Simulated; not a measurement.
# C4H9ClFGa: single points with varied inputs

Aim: run C4H9ClFGa under a spread of inputs, and see what each costs and gives.

Method: the settings change from run to run; program: unnamed code, Gaussian basis.

## 1. The geometry

The structure was relaxed beforehand with PBE0-D4 in a triple-zeta def2 set.

16 atoms, charge 0, spin multiplicity 1.

Atoms are counted from 1 here; the program's logs count them from 0.

Bond lengths: C1–C2 1.526 Å, C1–H8 1.098 Å, C1–H9 1.093 Å, C1–H10 1.093 Å, C2–C3 1.522 Å, C2–C4 1.527 Å, C2–Ga5 1.979 Å, C3–H11 1.093 Å, C3–H12 1.097 Å, C3–H13 1.093 Å, C4–H14 1.094 Å, C4–H15 1.098 Å, C4–H16 1.093 Å, Ga5–F6 1.756 Å, Ga5–Cl7 2.140 Å. Angles: C2–C1–H8 109.3°, C2–C1–H9 112.2°, C2–C1–H10 112.3°, H8–C1–H9 107.6°, H8–C1–H10 107.2°, H9–C1–H10 108.1°, C1–C2–C3 110.7°, C1–C2–C4 109.8°, C1–C2–Ga5 108.1°, C3–C2–C4 110.5°, C3–C2–Ga5 110.1°, C4–C2–Ga5 107.6°, C2–C3–H11 112.2°, C2–C3–H12 109.5°, C2–C3–H13 112.2°, H11–C3–H12 107.6°, H11–C3–H13 107.6°, H12–C3–H13 107.5° and more.

## 2. PBE0-DH/6-31G*

Set apart from the defaults: unrestricted orbitals, finite nuclei.

in.yaml reads:

```yaml
crystal:
  periodic: [false, false, false]
  atoms:
    - {symbol: C, position_ang: [0.467489, 0.604587, 1.348249]}
    - {symbol: C, position_ang: [0.016103, -0.044025, 0.042311]}
    - {symbol: C, position_ang: [1.067725, -1.021531, -0.464016]}
    - {symbol: C, position_ang: [-1.318378, -0.756775, 0.252415]}
    - {symbol: Ga, position_ang: [-0.274277, 1.390975, -1.289140]}
    - {symbol: F, position_ang: [-1.320726, 2.752629, -0.923415]}
    - {symbol: Cl, position_ang: [0.552250, 1.517698, -3.259261]}
    - {symbol: H, position_ang: [0.583658, -0.169932, 2.117309]}
    - {symbol: H, position_ang: [-0.258581, 1.331771, 1.719739]}
    - {symbol: H, position_ang: [1.432723, 1.108649, 1.248547]}
    - {symbol: H, position_ang: [0.774117, -1.492582, -1.405185]}
    - {symbol: H, position_ang: [1.212257, -1.819334, 0.275498]}
    - {symbol: H, position_ang: [2.036000, -0.540457, -0.622607]}
    - {symbol: H, position_ang: [-1.673662, -1.249369, -0.657008]}
    - {symbol: H, position_ang: [-1.196651, -1.535634, 1.016308]}
    - {symbol: H, position_ang: [-2.100056, -0.076640, 0.600266]}
basis:
  gaussian: {orbitals: "6-31G*", nuclear_model: gaussian}
magnetization: {spin_polarized: true, initial_magnetization: 0}
hamiltonian: {xc: {name: PBE0-DH}}
output: {forces: true}
```

Command:

```
dft run in.yaml --threads 2 --pin off --events-out ev --progress --plain --max-ram 22528MiB --backend cpu
```

Output, cut to the lines that bear on the results:

```text
Functional definition: PBE0-DH
  name "PBE0-DH"
  cite "Brémond & Adamo, J. Chem. Phys. 135, 024106 (2011) doi:10.1063/1.3604569"
  cite "Perdew, Burke & Ernzerhof, Phys. Rev. Lett. 77, 3865 (1996) doi:10.1103/PhysRevLett.77.3865"
[...]
1465 factors; integrals over basis functions are off by at most 7.5e-4 eV
[...]
mean field -71879.79536992 eV, -2641.5337579693 hartree, gradient 3.0e-6 eV, S^2 0.000000; 0 other end points of the search recorded, 0 dependent functions left out
19 core orbitals not correlated: weight in the atoms' cores, before any rotation towards them, 1.000 or more for the frozen orbitals, at most 0.000 for the correlated occupied ones
reference -71879.79539461 eV, -2641.5337588766 hartree; 26, 26 occupied and 102, 102 virtual orbitals, 1465 factors
second order -36.27062748 eV of doubles, -0.00000000 eV of singles
[...]
Total energy: -71884.32922304 eV, -2641.7003739984 hartree
Atom 0 at     0.467489     0.604587     1.348249 Å, force     0.020697    -0.014294     0.052423 eV/Å
Atom 1 at     0.016103    -0.044025     0.042311 Å, force    -0.002264     0.100469    -0.127178 eV/Å
Atom 2 at     1.067725    -1.021531    -0.464016 Å, force     0.031624    -0.053772     0.014198 eV/Å
Atom 3 at    -1.318378    -0.756775     0.252415 Å, force    -0.021222    -0.046029     0.024911 eV/Å
Atom 4 at    -0.274277     1.390975    -1.289140 Å, force    -0.238797     0.212405     0.214940 eV/Å
Atom 5 at    -1.320726     2.752629    -0.923415 Å, force     0.215045    -0.261192    -0.102235 eV/Å
Atom 6 at     0.552250     1.517698    -3.259261 Å, force     0.014450    -0.008957    -0.017682 eV/Å
Atom 7 at     0.583658    -0.169932     2.117309 Å, force    -0.005405     0.035239    -0.027317 eV/Å
Atom 8 at    -0.258581     1.331771     1.719739 Å, force     0.017165    -0.020628    -0.004307 eV/Å
Atom 9 at     1.432723     1.108649     1.248547 Å, force    -0.025169    -0.010196    -0.010879 eV/Å
Atom 10 at     0.774117    -1.492582    -1.405185 Å, force    -0.000303     0.012137     0.026705 eV/Å
Atom 11 at     1.212257    -1.819334     0.275498 Å, force    -0.000432     0.027094    -0.032899 eV/Å
Atom 12 at     2.036000    -0.540457    -0.622607 Å, force    -0.026498    -0.005771     0.009856 eV/Å
Atom 13 at    -1.673662    -1.249369    -0.657008 Å, force     0.014010     0.019369     0.015325 eV/Å
Atom 14 at    -1.196651    -1.535634     1.016308 Å, force    -0.011339     0.031372    -0.030372 eV/Å
Atom 15 at    -2.100056    -0.076640     0.600266 Å, force     0.018437    -0.017245    -0.005489 eV/Å
Dipole moment:     0.129741    -0.569563     0.503351 e Å
```

Run time: 37 s. Hardware: 2 threads of AMD EPYC 7R13, shared host; peak memory 0.99 GiB.

Largest force 0.385 eV/Å, dipole 3.70 D, ⟨S²⟩ 0.000.

## 3. wB97X-V/def2-SVP

Options: atoms shaken by 0.03 Å.

in.yaml reads:

```yaml
crystal:
  periodic: [false, false, false]
  atoms:
    - {symbol: C, position_ang: [0.513745, 0.588804, 1.361890]}
    - {symbol: C, position_ang: [0.029582, -0.000648, 0.027733]}
    - {symbol: C, position_ang: [1.119695, -1.041538, -0.421266]}
    - {symbol: C, position_ang: [-1.323536, -0.771072, 0.218093]}
    - {symbol: Ga, position_ang: [-0.311639, 1.468025, -1.239221]}
    - {symbol: F, position_ang: [-1.307422, 2.756292, -0.922063]}
    - {symbol: Cl, position_ang: [0.505407, 1.483997, -3.285636]}
    - {symbol: H, position_ang: [0.573025, -0.157151, 2.098956]}
    - {symbol: H, position_ang: [-0.248191, 1.337788, 1.719560]}
    - {symbol: H, position_ang: [1.432345, 1.144334, 1.241410]}
    - {symbol: H, position_ang: [0.806786, -1.541371, -1.421662]}
    - {symbol: H, position_ang: [1.269422, -1.786415, 0.297713]}
    - {symbol: H, position_ang: [2.026694, -0.468665, -0.620164]}
    - {symbol: H, position_ang: [-1.696991, -1.319280, -0.642774]}
    - {symbol: H, position_ang: [-1.160510, -1.545234, 1.013227]}
    - {symbol: H, position_ang: [-2.104482, -0.054964, 0.571805]}
basis:
  gaussian: {orbitals: def2-SVP}
hamiltonian: {xc: {name: wB97X-V}}
```

Launched as before.

Output, cut to the lines that bear on the results:

```text
Functional definition: wB97X-V
  name "wB97X-V"
  cite "Mardirossian & Head-Gordon, Phys. Chem. Chem. Phys. 16, 9904 (2014) doi:10.1039/C3CP54374A"
  cite "Becke, J. Chem. Phys. 107, 8554 (1997) doi:10.1063/1.475007"
  cite "Vydrov & Van Voorhis, J. Chem. Phys. 133, 244103 (2010) doi:10.1063/1.3521275"
[...]
      + integral(e_c_pw_opposite_spin*poly(b97_u_opposite, cos0, cos1)) + vv10(b, c)
1656 factors; integrals over basis functions are off by at most 1.5e-3 eV
434 factors; integrals over basis functions are off by at most 5.9e-6 eV
[...]
mean field -71890.59520253 eV, -2641.9306444973 hartree, gradient 4.8e-5 eV, S^2 0.000000; 0 other end points of the search recorded, 0 dependent functions left out
reference -71890.59520036 eV, -2641.9306444177 hartree; 45, 45 occupied and 120, 120 virtual orbitals, 1656 factors
Total energy: -71890.59520036 eV, -2641.9306444177 hartree
```

It took 18 s on 2 threads of AMD EPYC 7R13, shared host; peak memory 0.77 GiB.

## 4. B97M-V/def2-TZVP

Set apart from the defaults: multiplicity 3.

in.yaml reads:

```yaml
crystal:
  periodic: [false, false, false]
  atoms:
    - {symbol: C, position_ang: [0.467489, 0.604587, 1.348249]}
    - {symbol: C, position_ang: [0.016103, -0.044025, 0.042311]}
    - {symbol: C, position_ang: [1.067725, -1.021531, -0.464016]}
    - {symbol: C, position_ang: [-1.318378, -0.756775, 0.252415]}
    - {symbol: Ga, position_ang: [-0.274277, 1.390975, -1.289140]}
    - {symbol: F, position_ang: [-1.320726, 2.752629, -0.923415]}
    - {symbol: Cl, position_ang: [0.552250, 1.517698, -3.259261]}
    - {symbol: H, position_ang: [0.583658, -0.169932, 2.117309]}
    - {symbol: H, position_ang: [-0.258581, 1.331771, 1.719739]}
    - {symbol: H, position_ang: [1.432723, 1.108649, 1.248547]}
    - {symbol: H, position_ang: [0.774117, -1.492582, -1.405185]}
    - {symbol: H, position_ang: [1.212257, -1.819334, 0.275498]}
    - {symbol: H, position_ang: [2.036000, -0.540457, -0.622607]}
    - {symbol: H, position_ang: [-1.673662, -1.249369, -0.657008]}
    - {symbol: H, position_ang: [-1.196651, -1.535634, 1.016308]}
    - {symbol: H, position_ang: [-2.100056, -0.076640, 0.600266]}
basis:
  gaussian: {orbitals: def2-TZVP}
magnetization: {spin_polarized: true, initial_magnetization: 2}
hamiltonian: {xc: {name: B97M-V}}
output: {forces: true}
```

Command:

```
dft run in.yaml --threads 2 --pin off --events-out ev --progress --plain --max-ram 22528MiB --backend cuda --devices 0, --max-vram 18GiB
```

Output, cut to the lines that bear on the results:

```text
Functional definition: B97M-V
  name "B97M-V"
  cite "Mardirossian & Head-Gordon, J. Chem. Phys. 142, 074111 (2015) doi:10.1063/1.4907719"
  cite "Becke, J. Chem. Phys. 107, 8554 (1997) doi:10.1063/1.475007"
  cite "Vydrov & Van Voorhis, J. Chem. Phys. 133, 244103 (2010) doi:10.1063/1.3521275"
  # Of w^i u^j: cxij and so on, Table III.
[...]
  gx(w, u) = cx00 + cx01*u + cx02*u^2 + (cx10 + cx11*u)*w
  gss(w, u) = css00 + css02*u^2 + css10*w + (css32*w^3 + css42*w^4)*u^2
  gos(w, u) = cos00 + cos01*u + cos03*u^3 + cos10*w + cos32*w^3*u^2
[...]
      + integral(e_c_pw_mod_opposite_spin*gos(b97_w_opposite, b97_u_opposite)) + vv10(b, c)
1896 factors; their error is unknown
[...]
mean field -71899.51150057 eV, -2642.2583124067 hartree, gradient 1.4e-5 eV, S^2 2.004479; 6 other end points of the search recorded, 0 dependent functions left out
[...]
Atom 6 at     0.552250     1.517698    -3.259261 Å, force     0.825054    -0.263158    -1.763294 eV/Å
Atom 7 at     0.583658    -0.169932     2.117309 Å, force    -0.067043    -0.004156    -0.285114 eV/Å
Atom 8 at    -0.258581     1.331771     1.719739 Å, force     0.069000    -0.073479    -0.035609 eV/Å
Atom 9 at     1.432723     1.108649     1.248547 Å, force    -0.117016    -0.027136    -0.025161 eV/Å
Atom 10 at     0.774117    -1.492582    -1.405185 Å, force    -0.006370     0.029494     0.107690 eV/Å
Atom 11 at     1.212257    -1.819334     0.275498 Å, force    -0.123371     0.206458    -0.034283 eV/Å
Atom 12 at     2.036000    -0.540457    -0.622607 Å, force    -0.098124    -0.013073     0.040725 eV/Å
Atom 13 at    -1.673662    -1.249369    -0.657008 Å, force     0.029568     0.072190     0.076885 eV/Å
Atom 14 at    -1.196651    -1.535634     1.016308 Å, force     0.161286     0.186689    -0.135994 eV/Å
Atom 15 at    -2.100056    -0.076640     0.600266 Å, force     0.075112    -0.062711    -0.037426 eV/Å
Dipole moment:     0.186401    -1.016474     0.841531 e Å
```

Wall time 30 s (1 × H100 (card shared with other runs) with 2 threads of AMD EPYC 7R13, shared host); peak host memory 1.2 GiB.

Largest force 7.328 eV/Å, dipole 6.40 D, ⟨S²⟩ 2.004.

## 5. wB97X/cc-pVTZ

Set apart from the defaults: high accuracy.

in.yaml: that of step 4 with these lines changed.

```diff
@@ -20,5 +20,5 @@
 basis:
-  gaussian: {orbitals: def2-TZVP}
-magnetization: {spin_polarized: true, initial_magnetization: 2}
-hamiltonian: {xc: {name: B97M-V}}
+  gaussian: {orbitals: cc-pVTZ}
+hamiltonian: {xc: {name: wB97X}}
+accuracy: high
 output: {forces: true}
```

Same command.

Output, cut to the lines that bear on the results:

```text
Functional definition: wB97X
  name "wB97X"
  cite "Chai & Head-Gordon, J. Chem. Phys. 128, 084106 (2008) doi:10.1063/1.2834918"
  cite "Becke, J. Chem. Phys. 107, 8554 (1997) doi:10.1063/1.475007"
[...]
  # The coefficients of nought are those of the uniform gas.
[...]
      + exact_x_lr(omega)
[...]
      + integral(e_c_pw_opposite_spin*poly(b97_u_opposite, 1, cos1, cos2, cos3, cos4))
6323 factors; integrals over basis functions are off by at most 2.1e-8 eV
679 factors; integrals over basis functions are off by at most 2.8e-9 eV
[...]
mean field -71919.33518248 eV, -2642.9868192798 hartree, gradient 2.0e-8 eV, S^2 0.000000; 0 other end points of the search recorded, 0 dependent functions left out
[...]
reference -71919.33517813 eV, -2642.9868191202 hartree; 45, 45 occupied and 308, 308 virtual orbitals, 6323 factors
Total energy: -71919.33517813 eV, -2642.9868191202 hartree
[...]
Atom 6 at     0.552250     1.517698    -3.259261 Å, force    -0.033754     0.000221     0.072787 eV/Å
Atom 7 at     0.583658    -0.169932     2.117309 Å, force    -0.004479     0.045326    -0.036598 eV/Å
Atom 8 at    -0.258581     1.331771     1.719739 Å, force     0.029447    -0.029540    -0.020602 eV/Å
Atom 9 at     1.432723     1.108649     1.248547 Å, force    -0.044755    -0.019173     0.002343 eV/Å
Atom 10 at     0.774117    -1.492582    -1.405185 Å, force     0.011289     0.021212     0.034858 eV/Å
Atom 11 at     1.212257    -1.819334     0.275498 Å, force    -0.002886     0.038300    -0.042617 eV/Å
Atom 12 at     2.036000    -0.540457    -0.622607 Å, force    -0.039896    -0.016370     0.002717 eV/Å
Atom 13 at    -1.673662    -1.249369    -0.657008 Å, force     0.014227     0.025278     0.038161 eV/Å
Atom 14 at    -1.196651    -1.535634     1.016308 Å, force    -0.012633     0.040303    -0.042226 eV/Å
Atom 15 at    -2.100056    -0.076640     0.600266 Å, force     0.036292    -0.023870    -0.018878 eV/Å
Dipole moment:     0.141392    -0.549855     0.453131 e Å
```

Run time: 30 s. Hardware: 1 × H100 (card shared with other runs) with 2 threads of AMD EPYC 7R13, shared host; peak host memory 1.8 GiB.

Largest force 0.305 eV/Å, dipole 3.49 D.

## 6. B2GP-PLYP/ANO-RCC-VTZP

Options: unrestricted orbitals, a point charge of -1.00 e beside it, the search for lower states set to off.

in.yaml: that of step 5 with these lines changed.

```diff
@@ -20,5 +20,6 @@
 basis:
-  gaussian: {orbitals: cc-pVTZ}
-hamiltonian: {xc: {name: wB97X}}
-accuracy: high
+  gaussian: {orbitals: ANO-RCC-VTZP, point_charges: [{charge: -1.00, position_ang: [5.870, -0.832, 0.808]}]}
+magnetization: {spin_polarized: true, initial_magnetization: 0}
+hamiltonian: {xc: {name: B2GP-PLYP}}
+scf: {lower_state_search: off}
 output: {forces: true}
```

Launched as before.

Output, cut to the lines that bear on the results:

```text
Functional definition: B2GP-PLYP
  name "B2GP-PLYP"
  cite "Karton, Tarnopolsky, Lamère, Schatz & Martin, J. Phys. Chem. A 112, 12868 (2008) doi:10.1021/jp801805p"
  cite "Becke, Phys. Rev. A 38, 3098 (1988) doi:10.1103/PhysRevA.38.3098"
  cite "Lee, Yang & Parr, Phys. Rev. B 37, 785 (1988) doi:10.1103/PhysRevB.37.785"
[...]
2066 factors; integrals over basis functions are off by at most 1.0e-3 eV
[...]
mean field -72438.34532527 eV, -2662.0600902295 hartree, gradient 2.1e-6 eV, S^2 0.000000; 0 other end points of the search recorded, 0 dependent functions left out
19 core orbitals not correlated: weight in the atoms' cores, before any rotation towards them, 1.000 or more for the frozen orbitals, at most 0.000 for the correlated occupied ones
reference -72438.34550278 eV, -2662.0600967530 hartree; 26, 26 occupied and 308, 308 virtual orbitals, 2066 factors
[...]
Atom 7 at     0.583658    -0.169932     2.117309 Å, force     0.012659     0.108135    -0.160069 eV/Å
Atom 8 at    -0.258581     1.331771     1.719739 Å, force     0.055304    -0.089267    -0.059671 eV/Å
Atom 9 at     1.432723     1.108649     1.248547 Å, force    -0.139140    -0.143457     0.018070 eV/Å
Atom 10 at     0.774117    -1.492582    -1.405185 Å, force    -0.005035     0.067112     0.114735 eV/Å
Atom 11 at     1.212257    -1.819334     0.275498 Å, force     0.008540     0.178315    -0.109993 eV/Å
Atom 12 at     2.036000    -0.540457    -0.622607 Å, force    -0.119008    -0.143250     0.096386 eV/Å
Atom 13 at    -1.673662    -1.249369    -0.657008 Å, force     0.054852     0.065915     0.109532 eV/Å
Atom 14 at    -1.196651    -1.535634     1.016308 Å, force     0.015990     0.117599    -0.110966 eV/Å
Atom 15 at    -2.100056    -0.076640     0.600266 Å, force     0.088805    -0.079517    -0.041882 eV/Å
Dipole moment:     0.445150    -0.680238     0.554545 e Å
Checks for a lower state left out: starts, cluster_reference, orbital_swaps, neighbouring_geometries, increment
```

Run time: 28 s. Hardware: 1 × H100 (card shared with other runs) with 2 threads of AMD EPYC 7R13, shared host; peak host memory 3.2 GiB.

Largest force 0.404 eV/Å, dipole 4.73 D, ⟨S²⟩ 0.000.

(Continued in part 2 of 2.)
